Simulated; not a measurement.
**HgMe2 (C₂H₆Hg): single points with varied inputs**

Aim: run HgMe2 (C₂H₆Hg) under a spread of inputs, and see what each costs and gives.

Computed with an electronic-structure code, Gaussian basis. Level: the settings change from run to run.

## (1) The molecule

The geometry comes from an earlier relaxation with PBE0-D4 in a triple-zeta def2 set; it is a stationary point, not always the lowest conformer. Hg takes a core potential in def2 sets; no spin-orbit term is included.

9 atoms, charge 0, spin multiplicity 1.

Atoms are counted from 1 here; the program's logs count them from 0.

Bond lengths: Hg1–C2 2.095 Å, Hg1–C6 2.095 Å, C2–H3 1.092 Å, C2–H4 1.092 Å, C2–H5 1.092 Å, C6–H7 1.092 Å, C6–H8 1.092 Å, C6–H9 1.092 Å. Angles: C2–Hg1–C6 180.0°, Hg1–C2–H3 110.5°, Hg1–C2–H4 110.5°, Hg1–C2–H5 110.5°, H3–C2–H4 108.4°, H3–C2–H5 108.4°, H4–C2–H5 108.4°, Hg1–C6–H7 110.5°, Hg1–C6–H8 110.5°, Hg1–C6–H9 110.5°, H7–C6–H8 108.4°, H7–C6–H9 108.4°, H8–C6–H9 108.4°.

## (2) B3LYP5/def2-SVP

Options: relativity set to scalar.

File in.yaml:

```yaml
crystal:
  periodic: [false, false, false]
  atoms:
    - {symbol: Hg, position_ang: [0.000046, 0.000085, 0.000001]}
    - {symbol: C, position_ang: [-0.003465, -0.014833, 2.095404]}
    - {symbol: H, position_ang: [-0.437685, 0.908521, 2.484087]}
    - {symbol: H, position_ang: [1.014700, -0.105213, 2.479297]}
    - {symbol: H, position_ang: [-0.589415, -0.856101, 2.471073]}
    - {symbol: C, position_ang: [0.003497, 0.014888, -2.095404]}
    - {symbol: H, position_ang: [-1.018485, 0.017722, -2.479776]}
    - {symbol: H, position_ang: [0.515265, -0.868103, -2.483502]}
    - {symbol: H, position_ang: [0.515542, 0.903036, -2.471180]}
basis:
  gaussian: {orbitals: def2-SVP}
hamiltonian: {xc: {name: B3LYP5}, pseudopotentials: {relativity: scalar}}
```

Run with:

```bash
> dft run in.yaml --threads 2 --pin off --events-out ev --progress --plain --max-ram 4352MiB
```

Output:

```text
Functional definition: B3LYP5
  name "B3LYP5"
  cite "Stephens, Devlin, Chabalowski & Frisch, J. Phys. Chem. 98, 11623 (1994) doi:10.1021/j100096a001"
  cite "Becke, Phys. Rev. A 38, 3098 (1988) doi:10.1103/PhysRevA.38.3098"
  cite "Lee, Yang & Parr, Phys. Rev. B 37, 785 (1988) doi:10.1103/PhysRevB.37.785"
  cite "Vosko, Wilk & Nusair, Can. J. Phys. 58, 1200 (1980) doi:10.1139/p80-159"
  parameter a0 = 0.2
  parameter ax = 0.72
  parameter ac = 0.81
  exchange = (1 - a0 - ax)*slater_x + ax*b88_x + a0*exact_x
  correlation = (1 - ac)*vwn5_c + ac*lyp_c
994 factors; their error is unknown
mean field evaluation 1: about -6333.8696 eV, gradient 6.6e1 eV
mean field evaluation 2: about -6327.4504 eV, gradient 7.9e1 eV
mean field evaluation 4: about -6344.7544 eV, gradient 1.6e0 eV
mean field evaluation 8: about -6344.8394 eV, gradient 3.3e-2 eV
mean field -6344.83940514 eV, -233.1685474522 hartree, gradient 1.7e-5 eV, S^2 0.000000; 0 other end points of the search recorded, 0 dependent functions left out
reference -6344.83963252 eV, -233.1685558082 hartree; 19, 19 occupied and 71, 71 virtual orbitals, 994 factors
Total energy: -6344.83963252 eV, -233.1685558082 hartree
Relativity: scalar
```

Run time: 1.4 s. Hardware: 2 threads of Intel Xeon Platinum 8375C at 2.90GHz, shared host.

## (3) B97/def2-mTZVP

This run has charge +1, multiplicity 2.

Changes to in.yaml since step 2:

```diff
@@ -13,3 +13,5 @@
 basis:
-  gaussian: {orbitals: def2-SVP}
-hamiltonian: {xc: {name: B3LYP5}, pseudopotentials: {relativity: scalar}}
+  gaussian: {orbitals: def2-mTZVP}
+total_charge: 1
+magnetization: {spin_polarized: true, initial_magnetization: 1}
+hamiltonian: {xc: {name: B97}}
```

Same command.

Output, shortened:

```text
Functional definition: B97
  name "B97"
  cite "Becke, J. Chem. Phys. 107, 8554 (1997) doi:10.1063/1.475007"
[...]
      + integral(e_c_pw_opposite_spin*poly(b97_u_opposite, cos0, cos1, cos2))
973 factors; integrals over basis functions are off by at most 1.1e-3 eV
[...]
mean field -6339.58630943 eV, -232.9754997456 hartree, gradient 4.2e-5 eV, S^2 0.760636; 0 other end points of the search recorded, 0 dependent functions left out
reference -6339.58633560 eV, -232.9755007074 hartree; 19, 18 occupied and 73, 74 virtual orbitals, 973 factors
Total energy: -6339.58633560 eV, -232.9755007074 hartree
```

It took 9.5 s on 2 threads of Intel Xeon Platinum 8375C at 2.90GHz, shared host.

⟨S²⟩ 0.761.

## (4) revPBE/def2-SVPD

Set apart from the defaults: D4 dispersion.

Changes to in.yaml since step 3:

```diff
@@ -13,5 +13,3 @@
 basis:
-  gaussian: {orbitals: def2-mTZVP}
-total_charge: 1
-magnetization: {spin_polarized: true, initial_magnetization: 1}
-hamiltonian: {xc: {name: B97}}
+  gaussian: {orbitals: def2-SVPD}
+hamiltonian: {xc: {name: revPBE}, dispersion: d4}
```

Launched as before.

Output:

```text
Functional definition: revPBE
  name "revPBE"
  cite "Zhang & Yang, Phys. Rev. Lett. 80, 890 (1998) doi:10.1103/PhysRevLett.80.890"
  cite "Perdew, Burke & Ernzerhof, Phys. Rev. Lett. 77, 3865 (1996) doi:10.1103/PhysRevLett.77.3865"
  parameter kappa = 1.245
  parameter beta = 0.06672455060314922
  exchange = pbe_x(kappa = kappa, mu = beta*pi^2/3)
  correlation = pbe_c(beta = beta)
1045 factors; their error is unknown
mean field evaluation 1: about -6333.1446 eV, gradient 7.7e1 eV
mean field evaluation 2: about -6310.8350 eV, gradient 1.1e2 eV
mean field evaluation 4: about -6348.0333 eV, gradient 2.9e0 eV
mean field evaluation 8: about -6348.0000 eV, gradient 4.6e-2 eV
mean field -6348.00004502 eV, -233.2846988255 hartree, gradient 5.9e-5 eV, S^2 0.000000; 0 other end points of the search recorded, 0 dependent functions left out
reference -6348.00010287 eV, -233.2847009516 hartree; 19, 19 occupied and 104, 104 virtual orbitals, 1045 factors
Total energy: -6348.42162357 eV, -233.3001915515 hartree
```

Run time: 1.4 s. Hardware: 2 threads of Intel Xeon Platinum 8375C at 2.90GHz, shared host.

## (5) B2GP-PLYP/def2-mTZVPP

Changes to in.yaml since step 4:

```diff
@@ -13,3 +13,4 @@
 basis:
-  gaussian: {orbitals: def2-SVPD}
-hamiltonian: {xc: {name: revPBE}, dispersion: d4}
+  gaussian: {orbitals: def2-mTZVPP}
+hamiltonian: {xc: {name: B2GP-PLYP}}
+output: {forces: true}
```

Launched as before.

Output, shortened:

```text
Functional definition: B2GP-PLYP
  name "B2GP-PLYP"
  cite "Karton, Tarnopolsky, Lamère, Schatz & Martin, J. Phys. Chem. A 112, 12868 (2008) doi:10.1021/jp801805p"
  cite "Becke, Phys. Rev. A 38, 3098 (1988) doi:10.1103/PhysRevA.38.3098"
  cite "Lee, Yang & Parr, Phys. Rev. B 37, 785 (1988) doi:10.1103/PhysRevB.37.785"
[...]
1057 factors; integrals over basis functions are off by at most 4.2e-4 eV
[...]
mean field -6330.23873930 eV, -232.6319828794 hartree, gradient 6.4e-6 eV, S^2 0.000000; 0 other end points of the search recorded, 0 dependent functions left out
2 core orbitals not correlated: weight in the atoms' cores, before any rotation towards them, 1.000 or more for the frozen orbitals, at most 0.000 for the correlated occupied ones
reference -6330.23885957 eV, -232.6319872993 hartree; 17, 17 occupied and 85, 85 virtual orbitals, 1057 factors
second order -15.91420385 eV of doubles, -0.00000000 eV of singles
[...]
Total energy: -6335.96797296 eV, -232.8425283329 hartree
Atom 0 at     0.000046     0.000085     0.000001 Å, force     0.000261     0.000408    -0.000012 eV/Å
Atom 1 at    -0.003465    -0.014833     2.095404 Å, force    -0.000814    -0.003046     0.407798 eV/Å
Atom 2 at    -0.437685     0.908521     2.484087 Å, force     0.052523    -0.111703    -0.023706 eV/Å
Atom 3 at     1.014700    -0.105213     2.479297 Å, force    -0.123063     0.010665    -0.023103 eV/Å
Atom 4 at    -0.589415    -0.856101     2.471073 Å, force     0.070650     0.101475    -0.021659 eV/Å
Atom 5 at     0.003497     0.014888    -2.095404 Å, force     0.000630     0.002719    -0.407774 eV/Å
Atom 6 at    -1.018485     0.017722    -2.479776 Å, force     0.123464    -0.000276     0.022858 eV/Å
Atom 7 at     0.515265    -0.868103    -2.483502 Å, force    -0.061722     0.106864     0.023318 eV/Å
Atom 8 at     0.515542     0.903036    -2.471180 Å, force    -0.061929    -0.107106     0.022279 eV/Å
Dipole moment:    -0.000013    -0.000021     0.000000 e Å
```

Wall time 7 s (2 threads of Intel Xeon Platinum 8375C at 2.90GHz, shared host).

Largest force 0.408 eV/Å, dipole 0.00 D.

## (6) revPBE/def2-mTZVP

This run has multiplicity 3, a grid of angular degree 23.

Changes to in.yaml since step 5:

```diff
@@ -13,4 +13,5 @@
 basis:
-  gaussian: {orbitals: def2-mTZVPP}
-hamiltonian: {xc: {name: B2GP-PLYP}}
-output: {forces: true}
+  gaussian: {orbitals: def2-mTZVP, final_grid: {core_spheres: 8, valence_spheres: 7, degree: 23}}
+magnetization: {spin_polarized: true, initial_magnetization: 2}
+hamiltonian: {xc: {name: revPBE}}
+scf: {omitted_lower_state_checks: [starts]}
```

Same command.

Output, shortened:

```text
Functional definition: revPBE
  name "revPBE"
  cite "Zhang & Yang, Phys. Rev. Lett. 80, 890 (1998) doi:10.1103/PhysRevLett.80.890"
  cite "Perdew, Burke & Ernzerhof, Phys. Rev. Lett. 77, 3865 (1996) doi:10.1103/PhysRevLett.77.3865"
[...]
994 factors; their error is unknown
[...]
mean field -6344.88319938 eV, -233.1701568610 hartree, gradient 9.6e-6 eV, S^2 2.004853; 0 other end points of the search recorded, 0 dependent functions left out
reference -6344.88328100 eV, -233.1701598603 hartree; 20, 18 occupied and 72, 74 virtual orbitals, 994 factors
Total energy: -6344.88328100 eV, -233.1701598603 hartree
Checks for a lower state left out: starts
```

Run time: 4.4 s. Hardware: 2 threads of Intel Xeon Platinum 8375C at 2.90GHz, shared host.

⟨S²⟩ 2.005.

## (7) RPBE/def2-mTZVP

Options: atoms shaken by 0.03 Å, D4 dispersion, the search for lower states set to light.

File in.yaml:

```yaml
crystal:
  periodic: [false, false, false]
  atoms:
    - {symbol: Hg, position_ang: [-0.039209, 0.016079, -0.000840]}
    - {symbol: C, position_ang: [0.075594, 0.021664, 2.127126]}
    - {symbol: H, position_ang: [-0.476767, 0.891146, 2.460469]}
    - {symbol: H, position_ang: [0.997585, -0.098782, 2.486181]}
    - {symbol: H, position_ang: [-0.576722, -0.868516, 2.454107]}
    - {symbol: C, position_ang: [0.050433, 0.062001, -2.083775]}
    - {symbol: H, position_ang: [-1.005049, -0.013064, -2.444057]}
    - {symbol: H, position_ang: [0.510530, -0.852888, -2.491649]}
    - {symbol: H, position_ang: [0.545254, 0.882660, -2.524748]}
basis:
  gaussian: {orbitals: def2-mTZVP}
hamiltonian: {xc: {name: RPBE}, dispersion: d4}
scf: {lower_state_search: light}
```

Launched as before.

Output:

```text
Functional definition: RPBE
  name "RPBE"
  cite "Hammer, Hansen & Nørskov, Phys. Rev. B 59, 7413 (1999) doi:10.1103/PhysRevB.59.7413"
  cite "Perdew, Burke & Ernzerhof, Phys. Rev. Lett. 77, 3865 (1996) doi:10.1103/PhysRevLett.77.3865"
  parameter kappa = 0.804
  parameter beta = 0.06672455060314922
  exchange = rpbe_x(kappa = kappa, mu = beta*pi^2/3)
  correlation = pbe_c(beta = beta)
994 factors; their error is unknown
mean field evaluation 1: about -6332.4776 eV, gradient 9.0e1 eV
mean field evaluation 2: about -6301.8438 eV, gradient 1.3e2 eV
mean field evaluation 4: about -6350.9119 eV, gradient 9.6e0 eV
mean field evaluation 8: about -6351.1102 eV, gradient 1.6e-1 eV
mean field evaluation 16: about -6351.0524 eV, gradient 6.4e-5 eV
mean field -6351.05243345 eV, -233.3968720312 hartree, gradient 6.4e-5 eV, S^2 0.000000; 0 other end points of the search recorded, 0 dependent functions left out
reference -6351.05247869 eV, -233.3968736940 hartree; 19, 19 occupied and 73, 73 virtual orbitals, 994 factors
Total energy: -6351.56512401 eV, -233.4157130617 hartree
```

Wall time 1.1 s (2 threads of Intel Xeon Platinum 8375C at 2.90GHz, shared host).

## (8) wPBEh/def2-TZVP

Options: unrestricted orbitals, atoms shaken by 0.15 Å, density fitting with def2-universal-jkfit.

File in.yaml:

```yaml
crystal:
  periodic: [false, false, false]
  atoms:
    - {symbol: Hg, position_ang: [0.006586, 0.251586, 0.210044]}
    - {symbol: C, position_ang: [0.212451, -0.104041, 2.008858]}
    - {symbol: H, position_ang: [-0.200432, 0.956568, 2.505872]}
    - {symbol: H, position_ang: [0.909117, -0.139623, 2.631263]}
    - {symbol: H, position_ang: [-0.394302, -0.965333, 2.513701]}
    - {symbol: C, position_ang: [0.009175, -0.006040, -1.973369]}
    - {symbol: H, position_ang: [-1.064508, -0.028796, -2.259580]}
    - {symbol: H, position_ang: [0.542201, -0.774084, -2.356562]}
    - {symbol: H, position_ang: [0.677698, 1.037764, -2.362678]}
basis:
  gaussian: {orbitals: def2-TZVP, fitting: {mean_field: def2-universal-jkfit}}
magnetization: {spin_polarized: true, initial_magnetization: 0}
hamiltonian: {xc: {name: wPBEh}}
output: {forces: true}
```

The command is unchanged.

Output, shortened:

```text
Functional definition: wPBEh
  name "wPBEh"
  cite "Heyd, Scuseria & Ernzerhof, J. Chem. Phys. 118, 8207 (2003) doi:10.1063/1.1564060"
  cite "Krukau, Vydrov, Izmaylov & Scuseria, J. Chem. Phys. 125, 224106 (2006) doi:10.1063/1.2404663"
  cite "Heyd & Scuseria, J. Chem. Phys. 120, 7274 (2004) doi:10.1063/1.1668634"
  cite "Ernzerhof & Perdew, J. Chem. Phys. 109, 3313 (1998) doi:10.1063/1.476928"
  cite "Perdew, Burke & Ernzerhof, Phys. Rev. Lett. 77, 3865 (1996) doi:10.1103/PhysRevLett.77.3865"
  parent pbe
[...]
505 factors; integrals over basis functions are off by at most 6.5e-1 eV
505 factors; integrals over basis functions are off by at most 1.9e-7 eV
[...]
mean field -6343.19091501 eV, -233.1079665574 hartree, gradient 3.4e-5 eV, S^2 0.000000; 0 other end points of the search recorded, 0 dependent functions left out
[...]
reference -6343.19095808 eV, -233.1079681400 hartree; 19, 19 occupied and 122, 122 virtual orbitals, 505 factors
Total energy: -6343.19095808 eV, -233.1079681400 hartree
Atom 0 at     0.006586     0.251586     0.210044 Å, force     0.656378    -1.130625    -7.023813 eV/Å
Atom 1 at     0.212451    -0.104041     2.008858 Å, force    -7.952850     1.389973     4.129312 eV/Å
Atom 2 at    -0.200432     0.956568     2.505872 Å, force     0.082600    -2.465664    -0.739783 eV/Å
Atom 3 at     0.909117    -0.139623     2.631263 Å, force     7.657135    -0.373504     4.253150 eV/Å
Atom 4 at    -0.394302    -0.965333     2.513701 Å, force     0.102103     1.509069    -1.355519 eV/Å
Atom 5 at     0.009175    -0.006040    -1.973369 Å, force    -0.613665     6.399805     1.236197 eV/Å
Atom 6 at    -1.064508    -0.028796    -2.259580 Å, force     0.906477     0.361877    -0.440496 eV/Å
Atom 7 at     0.542201    -0.774084    -2.356562 Å, force     1.636828    -2.817442    -0.780517 eV/Å
Atom 8 at     0.677698     1.037764    -2.362678 Å, force    -2.475005    -2.873490     0.721469 eV/Å
Dipole moment:    -0.029968     0.055007     0.210850 e Å
```

Wall time 4.4 s (2 threads of Intel Xeon Platinum 8375C at 2.90GHz, shared host).

Largest force 9.068 eV/Å, dipole 1.06 D, ⟨S²⟩ 0.000.

[end of part 1 of 2]
